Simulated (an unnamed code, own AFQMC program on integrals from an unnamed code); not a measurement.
# C₂H₆GeN (doublet): AFQMC on the coupled-cluster ladder as a free ligand, def2-SVP, part 2 of 2

unnamed code, Gaussian basis, and an in-house AFQMC program on its integrals; all values are calculated; def2-SVP, frozen cores. Earlier steps stand in the parts before.

## (12) CCSD(T) on UHF

Contents of in.yaml:

```yaml
crystal:
  periodic: [false, false, false]
  atoms:
    - {symbol: N, position_ang: [-0.124182, 0.149913, 0.421478]}
    - {symbol: Ge, position_ang: [0.419748, -1.594346, 0.068641]}
    - {symbol: C, position_ang: [-0.202275, 1.083669, -0.488354]}
    - {symbol: C, position_ang: [0.089220, 0.990429, -1.859850]}
    - {symbol: H, position_ang: [-0.524243, -2.271464, -0.948992]}
    - {symbol: H, position_ang: [0.358739, -2.336373, 1.409013]}
    - {symbol: H, position_ang: [1.863077, -1.620826, -0.480134]}
    - {symbol: H, position_ang: [-0.541108, 2.076531, -0.136982]}
    - {symbol: H, position_ang: [0.431881, 0.053573, -2.310057]}
    - {symbol: H, position_ang: [-0.020156, 1.858394, -2.514864]}
basis:
  gaussian: {orbitals: def2-TZVPP}
magnetization: {spin_polarized: true, initial_magnetization: 1}
correlation: {method: ccsd_t, electrons: outside_noble_gas}
```

The run is started by

```bash
$ dft run in.yaml --threads 2 --pin off --events-out ev --progress --plain --max-ram 34560MiB --backend cuda --devices 0, --max-vram 37GiB
```

Output, cut to the lines that bear on the results:

```text
Functional definition: HF
  name "HF"
  cite "Fock, Z. Phys. 61, 126 (1930) doi:10.1007/BF01340294"
  parent pbe
[...]
1354 factors; integrals over basis functions are off by at most 8.1e-4 eV
[...]
mean field -60111.19665216 eV, -2209.0457321343 hartree, gradient 2.2e-6 eV, S^2 0.956468; 1 other end points of the search recorded, 0 dependent functions left out
determinant -60111.19665216 eV, -2209.0457321343 hartree, with singles and doubles -60129.40329331 eV, -2209.7148138556 hartree
determinant -60109.64373261 eV, -2208.9886633937 hartree, with singles and doubles -60128.01326261 eV, -2209.6637311698 hartree
17 core orbitals not correlated: weight in the atoms' cores, before any rotation towards them, 0.997 or more for the frozen orbitals, at most 0.002 for the correlated occupied ones
reference -60111.19665216 eV, -2209.0457321343 hartree; 12, 11 occupied and 196, 197 virtual orbitals, 1354 factors
second order -16.42384489 eV of doubles, -0.00000000 eV of singles
cycle   1  -17.92264686 eV  change    -1.4e0 eV  update   2.7e-2
[...]
cycle  11  -17.96629799 eV  change    3.1e-6 eV  update   9.9e-6
perturbative correction -0.76400389 eV, -0.0280766251 hartree
Total energy: -60129.92695404 eV, -2209.7340580325 hartree
```

Run time: 11 s. Hardware: 1 × NVIDIA H100 80GB HBM3 with 2 threads of AMD EPYC 7R13 (Zen 3), shared host; peak host memory 1.8 GiB.

From the report: ⟨S²⟩ of the determinant 0.956 (pure doublet: 0.75); correlation -18.7303 eV; T1 0.028; largest double amplitude 0.05.

## (13) CCSD(T) on UHF

Changes to in.yaml since step 12:

```diff
@@ -14,3 +14,3 @@
 basis:
-  gaussian: {orbitals: def2-TZVPP}
+  gaussian: {orbitals: "def2-QZVPP.json"}
 magnetization: {spin_polarized: true, initial_magnetization: 1}
```

Launched as before.

Output, cut to the lines that bear on the results:

```text
Functional definition: HF
  name "HF"
  cite "Fock, Z. Phys. 61, 126 (1930) doi:10.1007/BF01340294"
  parent pbe
[...]
2705 factors; integrals over basis functions are off by at most 8.5e-4 eV
[...]
mean field -60112.51086520 eV, -2209.0940285729 hartree, gradient 2.5e-6 eV, S^2 0.956763; 1 other end points of the search recorded, 0 dependent functions left out
determinant -60112.51086520 eV, -2209.0940285729 hartree, with singles and doubles -60131.86654845 eV, -2209.8053368124 hartree
determinant -60110.96860207 eV, -2209.0373514483 hartree, with singles and doubles -60130.49236969 eV, -2209.7548366745 hartree
17 core orbitals not correlated: weight in the atoms' cores, before any rotation towards them, 0.997 or more for the frozen orbitals, at most 0.002 for the correlated occupied ones
reference -60112.51086520 eV, -2209.0940285729 hartree; 12, 11 occupied and 411, 412 virtual orbitals, 2705 factors
second order -17.55851970 eV of doubles, -0.00000000 eV of singles
cycle   1  -18.82567814 eV  change    -1.9e0 eV  update   3.2e-2
[...]
cycle  11  -18.89546616 eV  change   -2.8e-7 eV  update   1.4e-5
perturbative correction -0.84387166 eV, -0.0310117115 hartree
Total energy: -60132.25020303 eV, -2209.8194358581 hartree
```

Run time: 48 s. Hardware: 1 × NVIDIA H100 80GB HBM3 with 2 threads of AMD EPYC 7R13 (Zen 3), shared host; peak host memory 2.9 GiB.

From the report: ⟨S²⟩ of the determinant 0.957 (pure doublet: 0.75); correlation -19.7393 eV; T1 0.028; largest double amplitude 0.05.

## (14) Phaseless AFQMC, CISD trial on UHF

It reads the integrals that the CCSD(T) run on this determinant wrote.

The run is started by

```bash
$ afqmc ham --method phaseless --trial cisd --walkers 2000 --populations 20 --least-time 60 --time-step 0.005 --steps-per-block 50 --equilibration-blocks 56 --max-blocks 4000 --target-error 0.00029 --factor-cut 1e-05 --start spin_pure --seed 7795 --release-times 0.21,0.42,0.63,0.9 --release-step 0.03 --release-every 5 --taylor-order 6
```

Output:

```text
orbitals 87  electrons 12 11  factors 769 of 1059
reference energy -2208.62865252 Eh
CCSD correlation -0.54972780 Eh in 15 cycles, weight of the determinant in the CISD state 0.7791
energy of the start -2209.150097 Eh
 block  time / (1/Eh)  mean weight  energy / Eh
     1     0.250  1.0002  -2209.149515
     2     0.500  1.0004  -2209.164888
     3     0.750  0.9999  -2209.177354
     4     1.000  0.9996  -2209.183138
     5     1.250  1.0000  -2209.186356
     6     1.500  1.0002  -2209.188727
     7     1.750  1.0003  -2209.193663
     8     2.000  0.9998  -2209.197300
     9     2.250  0.9996  -2209.198075
    10     2.500  0.9999  -2209.197885
    13     3.250  0.9997  -2209.198619
    17     4.250  1.0000  -2209.199646
    21     5.250  0.9998  -2209.201715
    25     6.250  0.9998  -2209.199696
    29     7.250  1.0001  -2209.200285
    33     8.250  1.0002  -2209.202713
    37     9.250  1.0001  -2209.200003
    41    10.250  0.9994  -2209.199028
    45    11.250  1.0001  -2209.200300
    49    12.250  1.0000  -2209.199234
    53    13.250  1.0003  -2209.199584
    57    14.250  1.0008  -2209.199154
    61    15.250  0.9997  -2209.196390
    65    16.250  1.0002  -2209.200428
    69    17.250  1.0006  -2209.198550
    73    18.250  0.9998  -2209.198988
    77    19.250  1.0003  -2209.198849
    81    20.250  0.9997  -2209.199082
    85    21.250  0.9995  -2209.199062
    89    22.250  1.0009  -2209.199875
    93    23.250  0.9998  -2209.199464
    97    24.250  0.9996  -2209.197836
   101    25.250  1.0003  -2209.199099
   105    26.250  0.9998  -2209.198709
   109    27.250  1.0001  -2209.199678
   113    28.250  1.0000  -2209.198379
   117    29.250  0.9994  -2209.198008
   121    30.250  0.9997  -2209.197932
   125    31.250  0.9995  -2209.197982
   129    32.250  1.0004  -2209.197059
   133    33.250  0.9999  -2209.197698
   137    34.250  1.0006  -2209.201432
   141    35.250  0.9998  -2209.197966
   145    36.250  1.0002  -2209.197400
   149    37.250  0.9997  -2209.199331
   153    38.250  0.9997  -2209.196396
   157    39.250  1.0003  -2209.199361
   161    40.250  1.0002  -2209.197748
   165    41.250  1.0000  -2209.200043
   169    42.250  1.0003  -2209.198752
   173    43.250  1.0006  -2209.199826
   177    44.250  1.0001  -2209.200673
   181    45.250  0.9995  -2209.199008
   185    46.250  0.9995  -2209.199217
error from the spread of 20 populations
released: time / (1/Eh)  energy / Eh  error  mean overlap
  0.21  -2209.199517  0.000391  0.9938
  0.42  -2209.199209  0.000362  0.9924
  0.63  -2209.199865  0.000432  0.9899
  0.90  -2209.199891  0.000506  0.9955
energy -2209.198950 +/- 0.000288 Eh
```

Energy -60115.3659 ± 0.0078 eV. Caveats: constraint bias not in the error.

## (15) Phaseless AFQMC, single-determinant trial on UHF

It reads the integrals that the CCSD(T) run on this determinant wrote.

The run is started by

```bash
$ afqmc ham --method phaseless --trial hf --walkers 2000 --populations 20 --least-time 40 --time-step 0.005 --steps-per-block 20 --equilibration-blocks 224 --max-blocks 4000 --target-error 0.00145 --factor-cut 1e-05 --start spin_pure --seed 3051 --taylor-order 6
```

Output:

```text
orbitals 87  electrons 12 11  factors 769 of 1059
reference energy -2208.62865252 Eh
CCSD correlation -0.54972780 Eh in 15 cycles, weight of the determinant in the CISD state 0.7791
energy of the start -2208.634202 Eh
 block  time / (1/Eh)  mean weight  energy / Eh
     1     0.100  1.0021  -2208.775019
     2     0.200  1.0040  -2208.876248
     3     0.300  1.0036  -2208.948428
     4     0.400  1.0043  -2209.000739
     5     0.500  1.0028  -2209.037957
     6     0.600  1.0027  -2209.067070
     7     0.700  1.0026  -2209.097759
     8     0.800  1.0019  -2209.119143
     9     0.900  1.0018  -2209.133253
    10     1.000  1.0013  -2209.147868
    19     1.900  1.0001  -2209.203858
    28     2.800  1.0002  -2209.206250
    37     3.700  0.9995  -2209.203415
    46     4.600  0.9998  -2209.207304
    55     5.500  1.0002  -2209.205255
    64     6.400  1.0001  -2209.195053
    73     7.300  0.9995  -2209.205330
    82     8.200  1.0002  -2209.195519
    91     9.100  1.0000  -2209.208267
   100    10.000  0.9995  -2209.204031
   109    10.900  1.0007  -2209.206429
   118    11.800  1.0003  -2209.196339
   127    12.700  1.0001  -2209.199008
   136    13.600  0.9995  -2209.198247
   145    14.500  1.0000  -2209.206156
   154    15.400  1.0005  -2209.202839
   163    16.300  0.9989  -2209.215899
   172    17.200  1.0000  -2209.206256
   181    18.100  1.0007  -2209.204310
   190    19.000  1.0004  -2209.199639
   199    19.900  1.0009  -2209.204220
   208    20.800  1.0003  -2209.199144
   217    21.700  1.0005  -2209.204509
   226    22.600  1.0000  -2209.191341
   235    23.500  1.0003  -2209.192028
   244    24.400  1.0002  -2209.202319
   253    25.300  0.9993  -2209.187948
   262    26.200  1.0001  -2209.204527
   271    27.100  0.9998  -2209.198047
   280    28.000  1.0004  -2209.200963
   289    28.900  1.0000  -2209.197553
   298    29.800  0.9996  -2209.201535
   307    30.700  1.0008  -2209.194624
   316    31.600  1.0005  -2209.193044
   325    32.500  0.9994  -2209.192394
   334    33.400  0.9996  -2209.199998
   343    34.300  1.0005  -2209.195966
   352    35.200  1.0011  -2209.219075
   361    36.100  1.0003  -2209.206387
error from the spread of 20 populations
energy -2209.199925 +/- 0.001375 Eh
```

Energy -60115.3925 ± 0.0374 eV. Caveats: constraint bias not in the error.

## (16) All levels side by side

On the ROHF determinant, counted from CCSD(T) (a yardstick, not exact):

```csv
level,energy (eV),from CCSD(T) (kcal/mol),statistical error (kcal/mol)
HF,-60099.2578,+370.19,
MP2,-60113.4063,+43.92,
CCSD,-60114.7728,+12.41,
CCSD(T),-60115.3109,0.00,
"Phaseless AFQMC, CISD trial, step 0.005, 2000 walkers",-60115.3679,-1.32,0.16
"Phaseless AFQMC, single-determinant trial, step 0.005, 2000 walkers",-60115.3950,-1.94,0.89
```

On the UHF determinant, counted from CCSD(T) (a yardstick, not exact):

```
                                                              level  energy (eV)  from CCSD(T) (kcal/mol)  statistical error (kcal/mol)
                                                                 HF  -60099.8473                  +356.41                                     
                                                                MP2  -60113.0843                   +51.16                                     
                                                               CCSD  -60114.8062                   +11.45                                     
                                                            CCSD(T)  -60115.3027                     0.00                                     
              Phaseless AFQMC, CISD trial, step 0.005, 2000 walkers  -60115.3659                    -1.46                          0.18
Phaseless AFQMC, single-determinant trial, step 0.005, 2000 walkers  -60115.3925                    -2.07                          0.86
```

The functionals' totals stand on their own zeros and serve differences with other points: PBE -60154.662 eV; r2SCAN -60165.822 eV; PBE0 -60156.580 eV; B3LYP -60169.455 eV; wB97M-V -60162.910 eV; B2PLYP -60152.497 eV.

## (17) What came out

What follows sums up all 2 parts.

| quantity | value |
| --- | --- |
| Phaseless AFQMC, CISD trial on ROHF from CCSD(T) | -1.32 ± 0.16 kcal/mol |
| Phaseless AFQMC, single-determinant trial on ROHF from CCSD(T) | -1.94 ± 0.89 kcal/mol |
| Phaseless AFQMC, CISD trial on UHF from CCSD(T) | -1.46 ± 0.18 kcal/mol |
| Phaseless AFQMC, single-determinant trial on UHF from CCSD(T) | -2.07 ± 0.86 kcal/mol |

On ROHF the phaseless walk with the CISD trial lies -1.32 kcal/mol from CCSD(T), 8 times its error bar. On UHF the phaseless walk with the CISD trial lies -1.46 kcal/mol from CCSD(T), 8 times its error bar. Error bars are statistical and leave out the constraint, the time step and what remains of the start.
